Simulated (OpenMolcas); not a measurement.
# Ag⁴⁺ among point charges: CASSCF and CASPT2 levels and susceptibility, part 2 of 2

Aim: the splitting of the states of Ag⁴⁺ in the field of 6 point charges, its lowest levels with spin-orbit coupling and its magnetic susceptibility.

OpenMolcas 26.06; ANO-RCC-VDZP, DKH2, active space 7 electrons in 5 orbitals (4d), orbitals: per spin and parity. Surroundings: 6 point charges of -1.7 e arranged as a trigonal prism (D3h), 2 Å from the ion, with a polar angle of 53.5° against the regular 49.1°.

**6. CASPT2: IPEA 0.25, imaginary shift 0.1 (closed shells correlated: 4s 4p)**

Input file a.inp:

```
>>> COPY JOB001 $Project.JobIph
&CASPT2
Multistate=10 1 2 3 4 5 6 7 8 9 10
NoMult
Frozen=14
IPEA=0.25
Imaginary=0.1
MaxIter=60
WThr=0.0 0.3 0.05
PrWF=0.5
NoMix
>>> COPY JOB002 $Project.JobIph
&CASPT2
Multistate=40 1 2 3 4 5 6 7 8 9 10 11 12 13 14 15 16 17 18 19 20 21 22
23 24 25 26 27 28 29 30 31 32 33 34 35 36 37 38 39 40
NoMult
Frozen=14
IPEA=0.25
Imaginary=0.1
MaxIter=60
WThr=0.0 0.3 0.05
PrWF=0.5
NoMix
```

Standard output:

```text
Orbital specifications:
      -----------------------

      Symmetry species                           1
                                                 a
      Frozen orbitals                           14
      Inactive orbitals                          4
      Active orbitals                            5
      Secondary orbitals                        20
      Deleted orbitals                           0
      Number of basis functions                 43
Type of calculation                        SS-CASPT2
      Fock operator                              state-specific
      IPEA shift                                 0.25
      Real shift                                 0.00
      Imaginary shift                            0.10
      The input orbitals will be transformed to quasi-canonical
Reference energy:       -5318.6716970396
      E2 (Non-variational):      -0.2445682483
      Shift correction:          -0.0000762622
      E2 (Variational):          -0.2446445105
      Total energy:           -5318.9163415501
      Residual norm:              0.0000007849
      Reference weight:           0.95986
      Contributions to the CASPT2 correlation energy
      Active & Virtual Only:         -0.0929679475
      One Inactive Excited:          -0.1107618444
      Two Inactive Excited:          -0.0408384564
Reference energy:       -5318.6716970363
      E2 (Non-variational):      -0.2450051190
      Shift correction:          -0.0000768629
      E2 (Variational):          -0.2450819819
      Total energy:           -5318.9167790183
      Residual norm:              0.0000007929
      Reference weight:           0.95970
      Contributions to the CASPT2 correlation energy
      Active & Virtual Only:         -0.0930362424
      One Inactive Excited:          -0.1110688629
      Two Inactive Excited:          -0.0409000137
::    CASPT2 Root  1     Total energy:  -5318.91634155
::    CASPT2 Root  2     Total energy:  -5318.91677902
::    CASPT2 Root  3     Total energy:  -5318.90363370
::    CASPT2 Root  4     Total energy:  -5318.90363373
::    CASPT2 Root  5     Total energy:  -5318.90326634
::    CASPT2 Root  6     Total energy:  -5318.90324690
::    CASPT2 Root  7     Total energy:  -5318.89691165
::    CASPT2 Root  8     Total energy:  -5318.84339543
::    CASPT2 Root  9     Total energy:  -5318.83794166
::    CASPT2 Root 10     Total energy:  -5318.83794637
Orbital specifications:
      -----------------------

      Symmetry species                           1
                                                 a
      Frozen orbitals                           14
      Inactive orbitals                          4
      Active orbitals                            5
      Secondary orbitals                        20
      Deleted orbitals                           0
      Number of basis functions                 43
Type of calculation                        SS-CASPT2
      Fock operator                              state-specific
      IPEA shift                                 0.25
      Real shift                                 0.00
      Imaginary shift                            0.10
      The input orbitals will be transformed to quasi-canonical
Reference energy:       -5318.5876878705
      E2 (Non-variational):      -0.2513166551
      Shift correction:          -0.0000810260
      E2 (Variational):          -0.2513976812
      Total energy:           -5318.8390855516
      Residual norm:              0.0000004703
      Reference weight:           0.95834
      Contributions to the CASPT2 correlation energy
      Active & Virtual Only:         -0.0948723526
      One Inactive Excited:          -0.1140705053
      Two Inactive Excited:          -0.0423737973
Reference energy:       -5318.5876878699
      E2 (Non-variational):      -0.2513167790
      Shift correction:          -0.0000810286
      E2 (Variational):          -0.2513978077
      Total energy:           -5318.8390856776
      Residual norm:              0.0000004703
      Reference weight:           0.95834
      Contributions to the CASPT2 correlation energy
      Active & Virtual Only:         -0.0948724472
      One Inactive Excited:          -0.1140705909
      Two Inactive Excited:          -0.0423737410
::    CASPT2 Root  1     Total energy:  -5318.83908555
::    CASPT2 Root  2     Total energy:  -5318.83908568
::    CASPT2 Root  3     Total energy:  -5318.83901170
::    CASPT2 Root  4     Total energy:  -5318.83802866
::    CASPT2 Root  5     Total energy:  -5318.83804136
::    CASPT2 Root  6     Total energy:  -5318.83695046
::    CASPT2 Root  7     Total energy:  -5318.83695188
::    CASPT2 Root  8     Total energy:  -5318.83118809
::    CASPT2 Root  9     Total energy:  -5318.83111445
::    CASPT2 Root 10     Total energy:  -5318.82113932
::    CASPT2 Root 11     Total energy:  -5318.81872698
::    CASPT2 Root 12     Total energy:  -5318.81873085
::    CASPT2 Root 13     Total energy:  -5318.81449591
::    CASPT2 Root 14     Total energy:  -5318.81442286
::    CASPT2 Root 15     Total energy:  -5318.80581104
::    CASPT2 Root 16     Total energy:  -5318.80580798
::    CASPT2 Root 17     Total energy:  -5318.81394222
::    CASPT2 Root 18     Total energy:  -5318.81393288
::    CASPT2 Root 19     Total energy:  -5318.81445116
::    CASPT2 Root 20     Total energy:  -5318.80491735
::    CASPT2 Root 21     Total energy:  -5318.80488101
::    CASPT2 Root 22     Total energy:  -5318.79601561
::    CASPT2 Root 23     Total energy:  -5318.79598039
::    CASPT2 Root 24     Total energy:  -5318.80459266
::    CASPT2 Root 25     Total energy:  -5318.80459116
::    CASPT2 Root 26     Total energy:  -5318.79457861
::    CASPT2 Root 27     Total energy:  -5318.79460097
::    CASPT2 Root 28     Total energy:  -5318.79975771
::    CASPT2 Root 29     Total energy:  -5318.74860800
::    CASPT2 Root 30     Total energy:  -5318.74855413
```

This run: 4.5 s of run time, 1 thread of Arm Neoverse V1, shared host.

SS-CASPT2: lowest energy less the reference's lowest, -0.2449 hartree; reference weights 0.954 to 0.960.

States without spin-orbit coupling:

| state | degeneracy | E (cm-1) | free-ion L (%) |
| --- | --- | --- | --- |
| 4E | 2 | 0 | F (100) |
| 4E | 2 | 2837 | F (100) |
| 4A1 | 1 | 2918 | F (100) |
| 4A2 | 1 | 2922 | F (100) |
| 4A2 | 1 | 4312 | F (97) |
| 4A2 | 1 | 16058 | P (97) |
| 2E | 2 | 17004 | G (83) |
| 2A1 | 1 | 17020 | G (95) |
| 2E | 2 | 17234 | G (88) |
| 4E | 2 | 17254 | P (100) |
| 2E | 2 | 17472 | G (90) |
| 2A2 | 1 | 18737 | G (100) |
| 2A1 | 1 | 18753 | G (100) |
| 2A2 | 1 | 20942 | H (75) |
| 2E | 2 | 21472 | H (55) |
| 2E | 2 | 22409 | H (75) |
| 2A2 | 1 | 22410 | P (73) |
| 2E | 2 | 22523 | P (71) |
| 2E | 2 | 24307 | H (100) |
| 2A1 | 1 | 24503 | H (100) |
| 2A2 | 1 | 24511 | H (100) |
| 2E | 2 | 24574 | D (93) |
| 2A1 | 1 | 25635 | D (95) |
| 2E | 2 | 26460 | H (88) |

With spin-orbit coupling:

```json
{"E (cm-1)": "0", "Degeneracy": "2", "Label": "E1/2", "2S+1": "4", "g": "0.01 0.01 9.71"}
{"E (cm-1)": "410", "Degeneracy": "2", "Label": "E1/2", "2S+1": "4", "g": "0.01 0.01 6.26"}
{"E (cm-1)": "1280", "Degeneracy": "2", "Label": "E3/2", "2S+1": "4", "g": "0.00 0.00 2.95"}
{"E (cm-1)": "2180", "Degeneracy": "2", "Label": "E3/2", "2S+1": "4", "g": "0.00 0.00 11.91"}
{"E (cm-1)": "2290", "Degeneracy": "2", "Label": "E1/2", "2S+1": "4", "g": "0.36 5.43 5.43"}
{"E (cm-1)": "4990", "Degeneracy": "2", "Label": "E1/2", "2S+1": "4", "g": "0.52 1.92 1.92"}
{"E (cm-1)": "5350", "Degeneracy": "2", "Label": "E3/2", "2S+1": "4", "g": "0.00 0.00 3.78"}
{"E (cm-1)": "5430", "Degeneracy": "2", "Label": "E1/2", "2S+1": "4", "g": "0.03 0.03 8.22"}
{"E (cm-1)": "5600", "Degeneracy": "2", "Label": "E1/2", "2S+1": "4", "g": "0.02 0.02 7.18"}
{"E (cm-1)": "7200", "Degeneracy": "2", "Label": "E1/2", "2S+1": "4", "g": "0.34 0.34 1.26"}
{"E (cm-1)": "7600", "Degeneracy": "2", "Label": "E1/2", "2S+1": "4", "g": "0.00 0.00 4.53"}
{"E (cm-1)": "8540", "Degeneracy": "2", "Label": "E3/2", "2S+1": "4", "g": "0.00 0.00 4.06"}
{"E (cm-1)": "9210", "Degeneracy": "2", "Label": "E3/2", "2S+1": "4", "g": "0.00 0.00 1.23"}
{"E (cm-1)": "9820", "Degeneracy": "2", "Label": "E1/2", "2S+1": "4", "g": "0.81 0.81 1.85"}
{"E (cm-1)": "17270", "Degeneracy": "2", "Label": "E3/2", "2S+1": "4", "g": "0.00 0.00 5.18"}
{"E (cm-1)": "17570", "Degeneracy": "2", "Label": "E1/2", "2S+1": "2", "g": "1.42 1.62 1.62"}
{"E (cm-1)": "17930", "Degeneracy": "2", "Label": "E1/2", "2S+1": "2", "g": "1.43 1.58 1.58"}
{"E (cm-1)": "18200", "Degeneracy": "2", "Label": "E1/2", "2S+1": "4", "g": "1.19 3.55 3.55"}
{"E (cm-1)": "18410", "Degeneracy": "2", "Label": "E3/2", "2S+1": "2", "g": "0.00 0.00 9.93"}
{"E (cm-1)": "18690", "Degeneracy": "2", "Label": "E3/2", "2S+1": "2", "g": "0.00 0.00 3.64"}
{"E (cm-1)": "18770", "Degeneracy": "2", "Label": "E1/2", "2S+1": "4", "g": "0.00 0.00 7.49"}
{"E (cm-1)": "18800", "Degeneracy": "2", "Label": "E3/2", "2S+1": "2", "g": "0.00 0.00 3.64"}
{"E (cm-1)": "19700", "Degeneracy": "2", "Label": "E1/2", "2S+1": "2", "g": "0.05 0.05 6.00"}
{"E (cm-1)": "20410", "Degeneracy": "2", "Label": "E1/2", "2S+1": "2", "g": "0.05 0.05 7.86"}
```

Powder χT (cm³ K/mol): 2.96 at 2 K, 2.98 at 5 K, 3.01 at 10 K, 3.07 at 20 K, 3.25 at 50 K, 3.55 at 100 K, 3.81 at 150 K, 4.01 at 200 K, 4.16 at 250 K, 4.28 at 300 K.

**7. The methods side by side**

A. CASSCF
B. SS-CASPT2, IPEA 0.25, imaginary shift 0.1 (closed shells correlated: 4s 4p)

| method | ground state | first state of that spin (cm-1) | first gap with spin-orbit (cm-1) | χT at 300 K |
| --- | --- | --- | --- | --- |
| A | 4E | 4E 3053 | 441.6 | 4.22 |
| B | 4E | 4E 2837 | 410.4 | 4.28 |

**8. Summary of results**

The summary covers parts 1 to 2.

```
                                            quantity                                                                        value
                                              method  SS-CASPT2, IPEA 0.25, imaginary shift 0.1 (closed shells correlated: 4s 4p)
                              spin-free ground state                                               4E, 2-fold in its orbital part
first state of the same spin within the active space                                                              4E at 2840 cm⁻¹
                                        lowest level                                            2-fold E1/2, g = 0.01, 0.01, 9.71
                                          next level                                                                   410.4 cm⁻¹
                                         χT at 300 K                                                               4.28 cm³ K/mol
                           effective moment at 300 K                                                                      5.85 μB
```

Cost by method:

| method | time of its own steps | time with the reference |
| --- | --- | --- |
| A. CASSCF | 11 s | 11 s |
| B. SS-CASPT2, IPEA 0.25, imaginary shift 0.1, +4s 4p | 4.5 s | 15 s |

Times are of one thread on a shared host.

**Reading.** The spin-free ground state (4E) comes to 100 % from free-ion F terms and keeps the highest spin of the shell. χT at 300 K is 4.28, against 1.88 cm³ K/mol for the spin alone, so orbital moment adds to it. An active space of the d shell alone favours high spin; real ions in strong fields can be low spin. CASPT2 does not keep the components of a term degenerate, and the means are used. The field of point charges can differ much from that of real complexes. With metal d orbitals alone active, the gaps between spin states are rough; where two lie within a few thousand cm-1, their order is open. Point charges carry no covalency, so the field is a model and not that of real ligands.
